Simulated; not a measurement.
# Sc: biaxial against axial strain, part 2 of 2

The task, for Sc: map the energy over biaxial and axial strain.

DFT PBEsol, scalar-relativistic, plane waves, PAW. The steps go on from the part before.

### Step 15. At p = -0.015, q = 0.000

File input.yaml:

```yaml
crystal:
  lattice:
    - [3.2591659288, 0.0, 0.0]
    - [-1.6295829644, 2.8225204895, 0.0]
    - [0.0, 0.0, 5.268]
  atoms:
    - { symbol: Sc, position: [0.3333333333, 0.6666666667, 0.25] }
    - { symbol: Sc, position: [0.6666666667, 0.3333333333, 0.75] }
basis:
  ecutwfc: 420
kpoints:
  mp_grid: { grid: [18, 18, 10] }
hamiltonian:
  xc: pbesol
scf:
  occupations: { method: gaussian, width: 0.15 }
output:
  forces: true
  stress: true
  eigenvalues: true
```

On the command line:

```bash
$ dft run input.yaml --threads 1 --pin off --max-ram 2560MiB --backend cpu --events-out ev --progress --plain --runs-dir out
```

The log of the run (excerpt; [...] marks lines left out):

```text
Warning: RAYON_NUM_THREADS=1 ignored (pool sized by the plan → 1); use --threads N
[...]
Pseudopotentials: kind: paw
Pseudopotential: Sc, paw, valence charge 11, recommended cutoff 420 eV (normal), Sc.paw
Functional definition: PBEsol
[...]
Crystal: 2 atoms, lattice volume = 48.461 Å³
Basis set: ecut = 420 eV, 965 PW (Γ), exchange–correlation on 48×48×72 points (8 copies of the dense FFT grid, shifted against one another)
[...]
  atom   2  Sc    -0.00000000     0.00000000     0.00000000
[...]
--- Stress (GPa, compression-positive) ---
       -0.240551      -0.000000       0.000000
        0.000000      -0.240551       0.000000
        0.000000       0.000000      -3.109443
  P = ⅓ Tr σ = -1.1968 GPa (-11.968 kbar)
--- Band table (eV; the first three rows and the last of 222) ---
  k-point 0: bands = ["-39.8125", "-39.7449", "-18.7295", "-18.3627", "-18.3627", "-18.3039", "-18.3039", "-18.2953", "4.1824", "7.6152", "9.7383", "10.9946", "10.9946", "11.0213", "11.4018"]
[...]
```

It took 6.8 s on 1 thread of Arm Neoverse V1, shared host; peak memory 0.4 GiB.

### Step 16. At p = -0.015, q = 0.030

Edit input.yaml of step 15 so:

```diff
@@ -4,3 +4,3 @@
     - [-1.6295829644, 2.8225204895, 0.0]
-    - [0.0, 0.0, 5.268]
+    - [0.0, 0.0, 5.42604]
   atoms:
```

On the command line:

```bash
$ dft run input.yaml --threads 1 --pin off --max-ram 2560MiB --backend cpu --events-out ev --progress --plain --runs-dir out
```

The log of the run (excerpt; [...] marks lines left out):

```text
[...]
SCF converged after 6 iterations
Free energy (F): -4222.704327 eV
[...]
E sigma→0 (E₀):  -4222.678076 eV
Entropy (-TS):   -0.052502 eV (-26.251 meV/atom)
Fermi energy:    9.020391 eV
[...]
--- Forces (eV/Å), atoms counted from 1 ---
  atom   1  Sc     0.00000000    -0.00000000     0.00000000
  atom   2  Sc     0.00000000     0.00000000     0.00000000
[...]
--- Stress (GPa, compression-positive) ---
       -1.073134       0.000000       0.000000
        0.000000      -1.073134       0.000000
        0.000000       0.000000      -5.544465
  P = ⅓ Tr σ = -2.5636 GPa (-25.636 kbar)
--- Band table (eV; the first three rows and the last of 222) ---
  k-point 0: bands = ["-40.2307", "-40.1781", "-19.1066", "-18.7782", "-18.7782", "-18.7411", "-18.7329", "-18.7329", "3.9017", "7.2474", "9.1576", "10.4848", "10.6410", "10.6410", "10.9909"]
[...]
```

Wall time 7 s (1 thread of Arm Neoverse V1, shared host); peak memory 0.41 GiB.

### Step 17. Point p = 0.000, q = -0.015

Edit input.yaml of step 16 so:

```diff
@@ -2,5 +2,5 @@
   lattice:
-    - [3.2591659288, 0.0, 0.0]
-    - [-1.6295829644, 2.8225204895, 0.0]
-    - [0.0, 0.0, 5.42604]
+    - [3.3087978973, 0.0, 0.0]
+    - [-1.6543989486, 2.865503035, 0.0]
+    - [0.0, 0.0, 5.18898]
   atoms:
```

On the command line:

```bash
$ dft run input.yaml --threads 1 --pin off --max-ram 2560MiB --backend cpu --events-out ev --progress --plain --runs-dir out
```

The log of the run (excerpt; [...] marks lines left out):

```text
[...]
SCF converged after 6 iterations
Free energy (F): -4222.747133 eV
[...]
E sigma→0 (E₀):  -4222.723703 eV
Entropy (-TS):   -0.046861 eV (-23.431 meV/atom)
Fermi energy:    9.172606 eV
[...]
--- Forces (eV/Å), atoms counted from 1 ---
  atom   1  Sc    -0.00000000    -0.00000000     0.00000000
  atom   2  Sc    -0.00000000     0.00000000     0.00000000
[...]
--- Stress (GPa, compression-positive) ---
       -1.859960      -0.000000       0.000000
       -0.000000      -1.859960       0.000000
        0.000000       0.000000      -2.473350
  P = ⅓ Tr σ = -2.0644 GPa (-20.644 kbar)
--- Band table (eV; the first three rows and the last of 222) ---
  k-point 0: bands = ["-40.0262", "-39.9549", "-18.9460", "-18.5967", "-18.5967", "-18.5308", "-18.5308", "-18.5056", "4.0385", "7.5169", "9.7446", "10.7720", "10.7720", "10.9893", "11.2139"]
[...]
```

Wall time 6.8 s (1 thread of Arm Neoverse V1, shared host); peak memory 0.41 GiB.

### Step 18. Point p = 0.000, q = 0.015

Edit input.yaml of step 17 so:

```diff
@@ -4,3 +4,3 @@
     - [-1.6543989486, 2.865503035, 0.0]
-    - [0.0, 0.0, 5.18898]
+    - [0.0, 0.0, 5.34702]
   atoms:
```

On the command line:

```bash
$ dft run input.yaml --threads 1 --pin off --max-ram 2560MiB --backend cpu --events-out ev --progress --plain --runs-dir out
```

The log of the run (excerpt; [...] marks lines left out):

```text
[...]
SCF converged after 6 iterations
Free energy (F): -4222.711433 eV
[...]
E sigma→0 (E₀):  -4222.686054 eV
Entropy (-TS):   -0.050757 eV (-25.379 meV/atom)
Fermi energy:    8.842319 eV
[...]
--- Forces (eV/Å), atoms counted from 1 ---
  atom   1  Sc     0.00000000    -0.00000000     0.00000000
  atom   2  Sc     0.00000000     0.00000000     0.00000000
[...]
--- Stress (GPa, compression-positive) ---
       -2.579558      -0.000000       0.000000
       -0.000000      -2.579558       0.000000
        0.000000       0.000000      -5.074102
  P = ⅓ Tr σ = -3.4111 GPa (-34.111 kbar)
--- Band table (eV; the first three rows and the last of 222) ---
  k-point 0: bands = ["-40.4426", "-40.3870", "-19.3221", "-19.0096", "-19.0096", "-18.9587", "-18.9587", "-18.9502", "3.7581", "7.1591", "9.1462", "10.4244", "10.4244", "10.4494", "10.8059"]
[...]
```

Wall time 6.9 s (1 thread of Arm Neoverse V1, shared host); peak memory 0.41 GiB.

### Step 19. At p = 0.015, q = -0.030

Edit input.yaml of step 18 so:

```diff
@@ -2,5 +2,5 @@
   lattice:
-    - [3.3087978973, 0.0, 0.0]
-    - [-1.6543989486, 2.865503035, 0.0]
-    - [0.0, 0.0, 5.34702]
+    - [3.3584298657, 0.0, 0.0]
+    - [-1.6792149328, 2.9084855806, 0.0]
+    - [0.0, 0.0, 5.10996]
   atoms:
```

On the command line:

```bash
$ dft run input.yaml --threads 1 --pin off --max-ram 2560MiB --backend cpu --events-out ev --progress --plain --runs-dir out
```

The log of the run (excerpt; [...] marks lines left out):

```text
Warning: RAYON_NUM_THREADS=1 ignored (pool sized by the plan → 1); use --threads N
[...]
[... 3 set-up lines as earlier in the session ...]
[...]
Crystal: 2 atoms, lattice volume = 49.914 Å³
Basis set: ecut = 420 eV, 953 PW (Γ), exchange–correlation on 48×48×72 points (8 copies of the dense FFT grid, shifted against one another)
[...]
  atom   2  Sc     0.00000000     0.00000000    -0.00000000
[...]
--- Stress (GPa, compression-positive) ---
       -3.354876       0.000000      -0.000000
       -0.000000      -3.354876       0.000000
       -0.000000       0.000000      -1.733901
  P = ⅓ Tr σ = -2.8146 GPa (-28.146 kbar)
--- Band table (eV; the first three rows and the last of 222) ---
  k-point 0: bands = ["-40.2301", "-40.1551", "-19.1515", "-18.8189", "-18.8189", "-18.7454", "-18.7454", "-18.7059", "3.9051", "7.4218", "9.7705", "10.5565", "10.5565", "10.9589", "11.0331"]
[...]
```

Wall time 7 s (1 thread of Arm Neoverse V1, shared host); peak memory 0.41 GiB.

### Step 20. Point p = 0.015, q = 0.000

Edit input.yaml of step 19 so:

```diff
@@ -4,3 +4,3 @@
     - [-1.6792149328, 2.9084855806, 0.0]
-    - [0.0, 0.0, 5.10996]
+    - [0.0, 0.0, 5.268]
   atoms:
```

On the command line:

```bash
$ dft run input.yaml --threads 1 --pin off --max-ram 2560MiB --backend cpu --events-out ev --progress --plain --runs-dir out
```

The log of the run (excerpt; [...] marks lines left out):

```text
[...]
SCF converged after 6 iterations
Free energy (F): -4222.702832 eV
[...]
E sigma→0 (E₀):  -4222.678219 eV
Entropy (-TS):   -0.049226 eV (-24.613 meV/atom)
Fermi energy:    8.671960 eV
[...]
--- Forces (eV/Å), atoms counted from 1 ---
  atom   1  Sc    -0.00000000     0.00000000     0.00000000
  atom   2  Sc     0.00000000    -0.00000000    -0.00000000
[...]
--- Stress (GPa, compression-positive) ---
       -3.989108      -0.000000       0.000000
       -0.000000      -3.989108      -0.000000
        0.000000      -0.000000      -4.456322
  P = ⅓ Tr σ = -4.1448 GPa (-41.448 kbar)
--- Band table (eV; the first three rows and the last of 222) ---
  k-point 0: bands = ["-40.6454", "-40.5867", "-19.5272", "-19.2298", "-19.2298", "-19.1727", "-19.1727", "-19.1496", "3.6244", "7.0740", "9.1530", "10.2143", "10.2143", "10.4162", "10.6277"]
[...]
```

Wall time 7.1 s (1 thread of Arm Neoverse V1, shared host); peak memory 0.41 GiB.

### Step 21. p = 0.015, q = 0.030

Edit input.yaml of step 20 so:

```diff
@@ -4,3 +4,3 @@
     - [-1.6792149328, 2.9084855806, 0.0]
-    - [0.0, 0.0, 5.268]
+    - [0.0, 0.0, 5.42604]
   atoms:
```

On the command line:

```bash
$ dft run input.yaml --threads 1 --pin off --max-ram 2560MiB --backend cpu --events-out ev --progress --plain --runs-dir out
```

The log of the run (excerpt; [...] marks lines left out):

```text
[...]
SCF converged after 6 iterations
Free energy (F): -4222.648674 eV
[...]
E sigma→0 (E₀):  -4222.622165 eV
Entropy (-TS):   -0.053017 eV (-26.508 meV/atom)
Fermi energy:    8.358296 eV
[...]
--- Forces (eV/Å), atoms counted from 1 ---
  atom   1  Sc     0.00000000     0.00000000     0.00000000
  atom   2  Sc    -0.00000000    -0.00000000     0.00000000
[...]
--- Stress (GPa, compression-positive) ---
       -4.548376      -0.000000       0.000000
       -0.000000      -4.548376       0.000000
        0.000000       0.000000      -6.703904
  P = ⅓ Tr σ = -5.2669 GPa (-52.669 kbar)
--- Band table (eV; the first three rows and the last of 222) ---
  k-point 0: bands = ["-41.0454", "-40.9997", "-19.8919", "-19.6259", "-19.6259", "-19.5817", "-19.5817", "-19.5733", "3.3637", "6.7270", "8.5936", "9.8805", "9.8805", "9.9040", "10.2379"]
[...]
```

Run time: 7.8 s. Hardware: 1 thread of Arm Neoverse V1, shared host; peak memory 0.41 GiB.

### Step 22. p = 0.030, q = -0.015

Edit input.yaml of step 21 so:

```diff
@@ -2,5 +2,5 @@
   lattice:
-    - [3.3584298657, 0.0, 0.0]
-    - [-1.6792149328, 2.9084855806, 0.0]
-    - [0.0, 0.0, 5.42604]
+    - [3.4080618342, 0.0, 0.0]
+    - [-1.7040309171, 2.9514681261, 0.0]
+    - [0.0, 0.0, 5.18898]
   atoms:
```

On the command line:

```bash
$ dft run input.yaml --threads 1 --pin off --max-ram 2560MiB --backend cpu --events-out ev --progress --plain --runs-dir out
```

The log of the run (excerpt; [...] marks lines left out):

```text
[...]
SCF converged after 6 iterations
Free energy (F): -4222.678800 eV
[...]
E sigma→0 (E₀):  -4222.654762 eV
Entropy (-TS):   -0.048075 eV (-24.038 meV/atom)
Fermi energy:    8.509277 eV
[...]
--- Forces (eV/Å), atoms counted from 1 ---
  atom   1  Sc     0.00000000    -0.00000000     0.00000000
  atom   2  Sc     0.00000000     0.00000000     0.00000000
[...]
--- Stress (GPa, compression-positive) ---
       -5.279739      -0.000000       0.000000
        0.000000      -5.279739       0.000000
        0.000000       0.000000      -3.738597
  P = ⅓ Tr σ = -4.7660 GPa (-47.660 kbar)
--- Band table (eV; the first three rows and the last of 222) ---
  k-point 0: bands = ["-40.8392", "-40.7775", "-19.7221", "-19.4393", "-19.4393", "-19.3756", "-19.3756", "-19.3396", "3.5002", "6.9911", "9.1780", "10.0106", "10.0106", "10.3845", "10.4560"]
[...]
```

It took 7.2 s on 1 thread of Arm Neoverse V1, shared host; peak memory 0.41 GiB.

### Step 23. p = 0.030, q = 0.015

Edit input.yaml of step 22 so:

```diff
@@ -4,3 +4,3 @@
     - [-1.7040309171, 2.9514681261, 0.0]
-    - [0.0, 0.0, 5.18898]
+    - [0.0, 0.0, 5.34702]
   atoms:
```

On the command line:

```bash
$ dft run input.yaml --threads 1 --pin off --max-ram 2560MiB --backend cpu --events-out ev --progress --plain --runs-dir out
```

The log of the run (excerpt; [...] marks lines left out):

```text
Warning: RAYON_NUM_THREADS=1 ignored (pool sized by the plan → 1); use --threads N
[...]
[... 3 set-up lines as earlier in the session ...]
[...]
Crystal: 2 atoms, lattice volume = 53.785 Å³
Basis set: ecut = 420 eV, 1085 PW (Γ), exchange–correlation on 48×48×72 points (8 copies of the dense FFT grid, shifted against one another)
[...]
  atom   2  Sc    -0.00000000     0.00000000     0.00000000
[...]
--- Stress (GPa, compression-positive) ---
       -5.763559      -0.000000       0.000000
       -0.000000      -5.763559       0.000000
        0.000000       0.000000      -6.115466
  P = ⅓ Tr σ = -5.8809 GPa (-58.809 kbar)
--- Band table (eV; the first three rows and the last of 222) ---
  k-point 0: bands = ["-41.2377", "-41.1895", "-20.0860", "-19.8332", "-19.8332", "-19.7837", "-19.7837", "-19.7621", "3.2395", "6.6537", "8.6007", "9.6822", "9.6822", "9.8700", "10.0690"]
[...]
```

Wall time 7.5 s (1 thread of Arm Neoverse V1, shared host); peak memory 0.41 GiB.

### Step 24. At p = -0.015, q = -0.015

Edit input.yaml of step 23 so:

```diff
@@ -2,5 +2,5 @@
   lattice:
-    - [3.4080618342, 0.0, 0.0]
-    - [-1.7040309171, 2.9514681261, 0.0]
-    - [0.0, 0.0, 5.34702]
+    - [3.2591659288, 0.0, 0.0]
+    - [-1.6295829644, 2.8225204895, 0.0]
+    - [0.0, 0.0, 5.18898]
   atoms:
```

On the command line:

```bash
$ dft run input.yaml --threads 1 --pin off --max-ram 2560MiB --backend cpu --events-out ev --progress --plain --runs-dir out
```

The log of the run (excerpt; [...] marks lines left out):

```text
[...]
SCF converged after 6 iterations
Free energy (F): -4222.754912 eV
[...]
E sigma→0 (E₀):  -4222.731637 eV
Entropy (-TS):   -0.046551 eV (-23.275 meV/atom)
Fermi energy:    9.525260 eV
[...]
--- Forces (eV/Å), atoms counted from 1 ---
  atom   1  Sc     0.00000000    -0.00000000     0.00000000
  atom   2  Sc     0.00000000     0.00000000     0.00000000
[...]
--- Stress (GPa, compression-positive) ---
        0.204049      -0.000000       0.000000
       -0.000000       0.204049       0.000000
        0.000000       0.000000      -1.682843
  P = ⅓ Tr σ = -0.4249 GPa (-4.249 kbar)
--- Band table (eV; the first three rows and the last of 222) ---
  k-point 0: bands = ["-39.5979", "-39.5213", "-18.5371", "-18.1495", "-18.1495", "-18.0826", "-18.0826", "-18.0647", "4.3306", "7.7995", "10.0508", "11.1746", "11.1746", "11.3017", "11.6133"]
[...]
```

Run time: 7.1 s. Hardware: 1 thread of Arm Neoverse V1, shared host; peak memory 0.4 GiB.

### Step 25. Point p = -0.015, q = 0.015

Edit input.yaml of step 24 so:

```diff
@@ -4,3 +4,3 @@
     - [-1.6295829644, 2.8225204895, 0.0]
-    - [0.0, 0.0, 5.18898]
+    - [0.0, 0.0, 5.34702]
   atoms:
```

On the command line:

```bash
$ dft run input.yaml --threads 1 --pin off --max-ram 2560MiB --backend cpu --events-out ev --progress --plain --runs-dir out
```

The log of the run (excerpt; [...] marks lines left out):

```text
[...]
SCF converged after 6 iterations
Free energy (F): -4222.726915 eV
[...]
E sigma→0 (E₀):  -4222.701618 eV
Entropy (-TS):   -0.050593 eV (-25.297 meV/atom)
Fermi energy:    9.185061 eV
[...]
--- Forces (eV/Å), atoms counted from 1 ---
  atom   1  Sc     0.00000000    -0.00000000     0.00000000
  atom   2  Sc     0.00000000     0.00000000     0.00000000
[...]
--- Stress (GPa, compression-positive) ---
       -0.665771       0.000000       0.000000
        0.000000      -0.665771       0.000000
        0.000000       0.000000      -4.393358
  P = ⅓ Tr σ = -1.9083 GPa (-19.083 kbar)
--- Band table (eV; the first three rows and the last of 222) ---
  k-point 0: bands = ["-40.0235", "-39.9638", "-18.9193", "-18.5723", "-18.5723", "-18.5207", "-18.5207", "-18.5207", "4.0395", "7.4311", "9.4409", "10.7491", "10.8168", "10.8168", "11.1944"]
[...]
```

Wall time 7 s (1 thread of Arm Neoverse V1, shared host); peak memory 0.41 GiB.

### Step 26. At p = 0.015, q = -0.015

Edit input.yaml of step 25 so:

```diff
@@ -2,5 +2,5 @@
   lattice:
-    - [3.2591659288, 0.0, 0.0]
-    - [-1.6295829644, 2.8225204895, 0.0]
-    - [0.0, 0.0, 5.34702]
+    - [3.3584298657, 0.0, 0.0]
+    - [-1.6792149328, 2.9084855806, 0.0]
+    - [0.0, 0.0, 5.18898]
   atoms:
```

On the command line:

```bash
$ dft run input.yaml --threads 1 --pin off --max-ram 2560MiB --backend cpu --events-out ev --progress --plain --runs-dir out
```

The log of the run (excerpt; [...] marks lines left out):

```text
[...]
SCF converged after 6 iterations
Free energy (F): -4222.721205 eV
[...]
E sigma→0 (E₀):  -4222.697515 eV
Entropy (-TS):   -0.047382 eV (-23.691 meV/atom)
Fermi energy:    8.834197 eV
[...]
--- Forces (eV/Å), atoms counted from 1 ---
  atom   1  Sc     0.00000000    -0.00000000     0.00000000
  atom   2  Sc     0.00000000     0.00000000     0.00000000
[...]
--- Stress (GPa, compression-positive) ---
       -3.683778      -0.000000       0.000000
       -0.000000      -3.683778      -0.000000
        0.000000      -0.000000      -3.151923
  P = ⅓ Tr σ = -3.5065 GPa (-35.065 kbar)
--- Band table (eV; the first three rows and the last of 222) ---
  k-point 0: bands = ["-40.4398", "-40.3734", "-19.3409", "-19.0263", "-19.0263", "-18.9615", "-18.9615", "-18.9304", "3.7621", "7.2478", "9.4540", "10.3843", "10.3843", "10.6836", "10.8283"]
[...]
```

Wall time 7.4 s (1 thread of Arm Neoverse V1, shared host); peak memory 0.41 GiB.

### Step 27. Point p = 0.015, q = 0.015

Edit input.yaml of step 26 so:

```diff
@@ -4,3 +4,3 @@
     - [-1.6792149328, 2.9084855806, 0.0]
-    - [0.0, 0.0, 5.18898]
+    - [0.0, 0.0, 5.34702]
   atoms:
```

On the command line:

```bash
$ dft run input.yaml --threads 1 --pin off --max-ram 2560MiB --backend cpu --events-out ev --progress --plain --runs-dir out
```

The log of the run (excerpt; [...] marks lines left out):

```text
Warning: RAYON_NUM_THREADS=1 ignored (pool sized by the plan → 1); use --threads N
[...]
[... 3 set-up lines as earlier in the session ...]
[...]
Crystal: 2 atoms, lattice volume = 52.229 Å³
Basis set: ecut = 420 eV, 1013 PW (Γ), exchange–correlation on 48×48×72 points (8 copies of the dense FFT grid, shifted against one another)
[...]
  atom   2  Sc     0.00000000     0.00000000     0.00000000
[...]
--- Stress (GPa, compression-positive) ---
       -4.275834      -0.000000       0.000000
       -0.000000      -4.275834      -0.000000
        0.000000      -0.000000      -5.641581
  P = ⅓ Tr σ = -4.7311 GPa (-47.311 kbar)
--- Band table (eV; the first three rows and the last of 222) ---
  k-point 0: bands = ["-40.8472", "-40.7954", "-19.7108", "-19.4296", "-19.4296", "-19.3793", "-19.3793", "-19.3637", "3.4918", "6.9004", "8.8664", "10.0465", "10.0465", "10.1565", "10.4310"]
[...]
```

It took 7.4 s on 1 thread of Arm Neoverse V1, shared host; peak memory 0.41 GiB.

### Step 28. The scan collected

Energy above the undisturbed cell in meV/atom; points alike by symmetry are filled in, and a dash was not computed:

| p \ q | -0.030 | -0.015 | 0.000 | 0.015 | 0.030 |
| --- | --- | --- | --- | --- | --- |
| -0.030 | -5.2 | -5.3 | -2.0 | 4.5 | 13.7 |
| -0.015 | -13.4 | -11.3 | -5.8 | 2.7 | 14.0 |
| 0.000 | -11.5 | -7.4 | 0.0 | 10.4 | 23.6 |
| 0.015 | -0.3 | 5.6 | 14.7 | 26.9 | 41.8 |
| 0.030 | 19.1 | 26.8 | 37.6 | 51.4 | 67.8 |

Pressure in GPa:

```
 p \ q  -0.030  -0.015  0.000  0.015  0.030
-0.030     2.3     1.4    0.6   -0.2   -0.9
-0.015     0.4    -0.4   -1.2   -1.9   -2.6
 0.000    -1.3    -2.1   -2.8   -3.4   -4.0
 0.015    -2.8    -3.5   -4.1   -4.7   -5.3
 0.030    -4.1    -4.8   -5.3   -5.9   -6.4
```

### Step 29. Results

The summary covers parts 1 to 2.

```
                         quantity                                     value
                    highest point  67.8 meV/atom at (p, q) = (0.030, 0.030)
lowest point away from the origin        -13.4 meV/atom at (-0.015, -0.030)
```

What this shows: Of the points run, the lowest is (-0.015, -0.030), 13.4 meV/atom below the undisturbed cell, which was taken as given and not relaxed at this level. At |p| = |q| = 0.030, points where p and q have the same sign cost 31.3 meV/atom on average, those of opposite sign 16.4: stretching in the plane is cheaper with a contraction along z.
